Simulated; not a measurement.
**GeH₇NSSi: single points with varied inputs**

Aim: run GeH₇NSSi under a spread of inputs, and see what each costs and gives.

Computed with an electronic-structure code, Gaussian basis. Level: the settings change from run to run.

## Step 1: The relaxed structure

The geometry comes from an earlier relaxation with PBE0-D4 in a triple-zeta def2 set; it is a stationary point, not always the lowest conformer.

SMILES `N[SiH2][GeH2][SH]`, 11 atoms, charge 0, spin multiplicity 1.

Atoms are counted from 1 here; the program's logs count them from 0.

Bond lengths: N1–Si2 1.721 Å, N1–H5 1.007 Å, N1–H6 1.007 Å, Si2–Ge3 2.383 Å, Si2–H7 1.493 Å, Si2–H8 1.488 Å, Ge3–S4 2.238 Å, Ge3–H9 1.542 Å, Ge3–H10 1.540 Å, S4–H11 1.343 Å. Angles: Si2–N1–H5 119.7°, Si2–N1–H6 120.6°, H5–N1–H6 111.0°, N1–Si2–Ge3 110.6°, N1–Si2–H7 116.1°, N1–Si2–H8 107.0°, Ge3–Si2–H7 106.8°, Ge3–Si2–H8 108.4°, H7–Si2–H8 107.6°, Si2–Ge3–S4 108.1°, Si2–Ge3–H9 113.5°, Si2–Ge3–H10 113.4°, S4–Ge3–H9 109.7°, S4–Ge3–H10 103.3°, H9–Ge3–H10 108.3°, Ge3–S4–H11 94.6°.

## Step 2: wB97X/def2-TZVPD

This run has charge +1, multiplicity 2, atoms shaken by 0.03 Å, high accuracy, the search for lower states set to light.

in.yaml reads:

```yaml
crystal:
  periodic: [false, false, false]
  atoms:
    - {symbol: N, position_ang: [-0.941283, 1.934428, 0.057711]}
    - {symbol: Si, position_ang: [-0.955730, 0.243420, -0.358172]}
    - {symbol: Ge, position_ang: [1.329306, -0.564236, 0.260488]}
    - {symbol: S, position_ang: [1.309762, -2.748894, -0.264944]}
    - {symbol: H, position_ang: [-1.868042, 2.375849, 0.231555]}
    - {symbol: H, position_ang: [-0.330298, 2.541705, -0.431846]}
    - {symbol: H, position_ang: [-1.104952, -0.155760, -1.692340]}
    - {symbol: H, position_ang: [-1.867169, -0.383394, 0.608844]}
    - {symbol: H, position_ang: [1.739495, -0.342344, 1.676840]}
    - {symbol: H, position_ang: [2.393441, -0.010045, -0.666232]}
    - {symbol: H, position_ang: [0.326299, -3.031653, 0.576332]}
basis:
  gaussian: {orbitals: def2-TZVPD}
total_charge: 1
magnetization: {spin_polarized: true, initial_magnetization: 1}
hamiltonian: {xc: {name: wB97X}}
accuracy: high
scf: {lower_state_search: light}
output: {forces: true}
```

Command:

```sh
$ dft run in.yaml --threads 4 --pin off --events-out ev --progress --plain --max-ram 10444MiB
```

The program printed (excerpt; [...] marks lines left out):

```text
Functional definition: wB97X
  name "wB97X"
  cite "Chai & Head-Gordon, J. Chem. Phys. 128, 084106 (2008) doi:10.1063/1.2834918"
  cite "Becke, J. Chem. Phys. 107, 8554 (1997) doi:10.1063/1.475007"
[...]
  # The coefficients of nought are those of the uniform gas.
[...]
      + exact_x_lr(omega)
[...]
      + integral(e_c_pw_opposite_spin*poly(b97_u_opposite, 1, cos1, cos2, cos3, cos4))
4072 factors; integrals over basis functions are off by at most 4.8e-9 eV
734 factors; integrals over basis functions are off by at most 1.6e-9 eV
[...]
mean field -76829.71134151 eV, -2823.4398147517 hartree, gradient 9.5e-8 eV, S^2 0.766297; 2 other end points of the search recorded, 0 dependent functions left out
[...]
reference -76829.71133495 eV, -2823.4398145106 hartree; 38, 37 occupied and 205, 206 virtual orbitals, 4072 factors
Total energy: -76829.71133495 eV, -2823.4398145106 hartree
Atom 0 at    -0.941283     1.934428     0.057711 Å, force    -1.221414    -1.442806    -0.215637 eV/Å
Atom 1 at    -0.955730     0.243420    -0.358172 Å, force    -0.608878     1.846311     2.104658 eV/Å
Atom 2 at     1.329306    -0.564236     0.260488 Å, force     0.627703    -0.530411    -0.650379 eV/Å
Atom 3 at     1.309762    -2.748894    -0.264944 Å, force    -0.035695     0.833024    -0.267005 eV/Å
Atom 4 at    -1.868042     2.375849     0.231555 Å, force     1.206397    -0.473454     0.104887 eV/Å
Atom 5 at    -0.330298     2.541705    -0.431846 Å, force     0.406247     0.743469    -0.435828 eV/Å
Atom 6 at    -1.104952    -0.155760    -1.692340 Å, force     0.040786    -0.485994    -1.592738 eV/Å
Atom 7 at    -1.867169    -0.383394     0.608844 Å, force    -0.008839    -0.304417    -0.088636 eV/Å
Atom 8 at     1.739495    -0.342344     1.676840 Å, force    -0.220430     0.011660     0.789991 eV/Å
Atom 9 at     2.393441    -0.010045    -0.666232 Å, force     0.063583     0.135585    -0.247839 eV/Å
Atom 10 at     0.326299    -3.031653     0.576332 Å, force    -0.249460    -0.332968     0.498526 eV/Å
Dipole moment:    -0.357352     0.069533    -0.061214 e Å
```

It took 74 s on 4 threads of Intel Xeon 6975P-C, shared host; peak memory 3.3 GiB.

Largest force 2.865 eV/Å, ⟨S²⟩ 0.766.

## Step 3: PBE0-DH/aug-pcseg-2

This run has charge -1, multiplicity 2.

in.yaml reads:

```yaml
crystal:
  periodic: [false, false, false]
  atoms:
    - {symbol: N, position_ang: [-0.947181, 1.956904, 0.044923]}
    - {symbol: Si, position_ang: [-0.851082, 0.276027, -0.310388]}
    - {symbol: Ge, position_ang: [1.304808, -0.576432, 0.239752]}
    - {symbol: S, position_ang: [1.322821, -2.767948, -0.213731]}
    - {symbol: H, position_ang: [-1.843433, 2.376925, 0.232238]}
    - {symbol: H, position_ang: [-0.328894, 2.612344, -0.404644]}
    - {symbol: H, position_ang: [-1.120048, -0.112835, -1.726766]}
    - {symbol: H, position_ang: [-1.859038, -0.408071, 0.543539]}
    - {symbol: H, position_ang: [1.699653, -0.347985, 1.712230]}
    - {symbol: H, position_ang: [2.428817, -0.020508, -0.653932]}
    - {symbol: H, position_ang: [0.258877, -3.045423, 0.557577]}
basis:
  gaussian: {orbitals: aug-pcseg-2}
total_charge: -1
magnetization: {spin_polarized: true, initial_magnetization: 1}
hamiltonian: {xc: {name: PBE0-DH}}
```

The command is unchanged.

The program printed (excerpt; [...] marks lines left out):

```text
Functional definition: PBE0-DH
  name "PBE0-DH"
  cite "Brémond & Adamo, J. Chem. Phys. 135, 024106 (2011) doi:10.1063/1.3604569"
  cite "Perdew, Burke & Ernzerhof, Phys. Rev. Lett. 77, 3865 (1996) doi:10.1103/PhysRevLett.77.3865"
[...]
2238 factors; integrals over basis functions are off by at most 8.3e-4 eV
[...]
mean field -76815.90032385 eV, -2822.9322692143 hartree, gradient 7.5e-6 eV, S^2 0.750186; 12 other end points of the search recorded, 0 dependent functions left out
20 core orbitals not correlated: weight in the atoms' cores, before any rotation towards them, 1.000 or more for the frozen orbitals, at most 0.000 for the correlated occupied ones
reference -76815.90035693 eV, -2822.9322704299 hartree; 19, 18 occupied and 327, 328 virtual orbitals, 2238 factors
second order -24.72274462 eV of doubles, -0.00000000 eV of singles
Total energy: -76818.99070001 eV, -2823.0458384433 hartree
```

It took 72 s on 4 threads of Intel Xeon 6975P-C, shared host; peak memory 2.5 GiB.

⟨S²⟩ 0.750.

## Step 4: B2PLYP/cc-pVTZ-DK

Set apart from the defaults: high accuracy.

Edit in.yaml of step 3 so:

```diff
@@ -15,5 +15,5 @@
 basis:
-  gaussian: {orbitals: aug-pcseg-2}
-total_charge: -1
-magnetization: {spin_polarized: true, initial_magnetization: 1}
-hamiltonian: {xc: {name: PBE0-DH}}
+  gaussian: {orbitals: cc-pVTZ-DK}
+hamiltonian: {xc: {name: B2PLYP}}
+accuracy: high
+output: {forces: true}
```

Same command.

The program printed (excerpt; [...] marks lines left out):

```text
Functional definition: B2PLYP
  name "B2PLYP"
  cite "Grimme, J. Chem. Phys. 124, 034108 (2006) doi:10.1063/1.2148954"
  cite "Becke, Phys. Rev. A 38, 3098 (1988) doi:10.1103/PhysRevA.38.3098"
  cite "Lee, Yang & Parr, Phys. Rev. B 37, 785 (1988) doi:10.1103/PhysRevB.37.785"
[...]
4169 factors; integrals over basis functions are off by at most 2.1e-8 eV
[...]
mean field -77452.91394755 eV, -2846.3420881017 hartree, gradient 3.2e-8 eV, S^2 0.000000; 0 other end points of the search recorded, 0 dependent functions left out
20 core orbitals not correlated: weight in the atoms' cores, before any rotation towards them, 1.000 or more for the frozen orbitals, at most 0.000 for the correlated occupied ones
reference -77452.91397930 eV, -2846.3420892685 hartree; 18, 18 occupied and 201, 201 virtual orbitals, 4169 factors
second order -24.21576427 eV of doubles, -0.00000000 eV of singles
[...]
Atom 1 at    -0.851082     0.276027    -0.310388 Å, force    -0.090136    -0.274663    -0.086580 eV/Å
Atom 2 at     1.304808    -0.576432     0.239752 Å, force     0.170898     0.241684     0.090909 eV/Å
Atom 3 at     1.322821    -2.767948    -0.213731 Å, force     0.005747    -0.147201    -0.008418 eV/Å
Atom 4 at    -1.843433     2.376925     0.232238 Å, force     0.038961     0.005321    -0.024119 eV/Å
Atom 5 at    -0.328894     2.612344    -0.404644 Å, force    -0.044973    -0.006893     0.014269 eV/Å
Atom 6 at    -1.120048    -0.112835    -1.726766 Å, force     0.026819     0.018292     0.101004 eV/Å
Atom 7 at    -1.859038    -0.408071     0.543539 Å, force     0.073107     0.049875    -0.060468 eV/Å
Atom 8 at     1.699653    -0.347985     1.712230 Å, force    -0.045150    -0.033162    -0.219792 eV/Å
Atom 9 at     2.428817    -0.020508    -0.653932 Å, force    -0.151746    -0.086234     0.140589 eV/Å
Atom 10 at     0.258877    -3.045423     0.557577 Å, force     0.021316     0.000197    -0.013517 eV/Å
Dipole moment:    -0.305671     0.540607     0.033422 e Å
```

It took 30 s on 4 threads of Intel Xeon 6975P-C, shared host; peak memory 1.9 GiB.

Largest force 0.310 eV/Å, dipole 2.99 D.

## Step 5: RPA/aug-cc-pVDZ

Set apart from the defaults: unrestricted orbitals, atoms shaken by 0.03 Å, a grid of angular degree 47, correlated electrons set to all.

in.yaml reads:

```yaml
crystal:
  periodic: [false, false, false]
  atoms:
    - {symbol: N, position_ang: [-0.923322, 1.989733, 0.092307]}
    - {symbol: Si, position_ang: [-0.781252, 0.292868, -0.291154]}
    - {symbol: Ge, position_ang: [1.274107, -0.578214, 0.231805]}
    - {symbol: S, position_ang: [1.360893, -2.754228, -0.192384]}
    - {symbol: H, position_ang: [-1.787711, 2.384388, 0.277327]}
    - {symbol: H, position_ang: [-0.330261, 2.635033, -0.349071]}
    - {symbol: H, position_ang: [-1.185361, -0.163435, -1.744222]}
    - {symbol: H, position_ang: [-1.834622, -0.407939, 0.543693]}
    - {symbol: H, position_ang: [1.700223, -0.379661, 1.751755]}
    - {symbol: H, position_ang: [2.474320, -0.031601, -0.652925]}
    - {symbol: H, position_ang: [0.216956, -2.985064, 0.546258]}
basis:
  gaussian: {orbitals: aug-cc-pVDZ, final_grid: {core_spheres: 20, valence_spheres: 16, degree: 47}}
magnetization: {spin_polarized: true, initial_magnetization: 0}
hamiltonian: {xc: {name: PBE0}}
correlation: {method: rpa, electrons: all}
```

Same command.

The program printed:

```text
Functional definition: PBE0
  name "PBE0"
  cite "Adamo & Barone, J. Chem. Phys. 110, 6158 (1999) doi:10.1063/1.478522"
  cite "Perdew, Burke & Ernzerhof, Phys. Rev. Lett. 77, 3865 (1996) doi:10.1103/PhysRevLett.77.3865"
  parent pbe
  parameter a = 0.25
  parameter kappa = 0.804
  parameter beta = 0.06672455060314922
  exchange = (1 - a)*pbe_x(kappa = kappa, mu = beta*pi^2/3) + a*exact_x
  correlation = pbe_c(beta = beta)
1783 factors; integrals over basis functions are off by at most 9.4e-4 eV
mean field evaluation 1: about -76812.9195 eV, gradient 4.1e1 eV
mean field evaluation 2: about -76812.9452 eV, gradient 4.1e1 eV
mean field evaluation 4: about -76819.6456 eV, gradient 6.0e0 eV
mean field evaluation 8: about -76819.8474 eV, gradient 4.2e-1 eV
mean field evaluation 16: about -76819.8486 eV, gradient 7.4e-5 eV
mean field -76819.84859983 eV, -2823.0773656801 hartree, gradient 3.4e-6 eV, S^2 0.000000; 0 other end points of the search recorded, 0 dependent functions left out
reference -76745.52614100 eV, -2820.3460656958 hartree; 38, 38 occupied and 138, 138 virtual orbitals, 1783 factors
Total energy: -76770.80689624 eV, -2821.2751163151 hartree
```

Run time: 9 s. Hardware: 4 threads of Intel Xeon 6975P-C, shared host; peak memory 0.91 GiB.

⟨S²⟩ 0.000.

(Continued in part 2 of 2.)
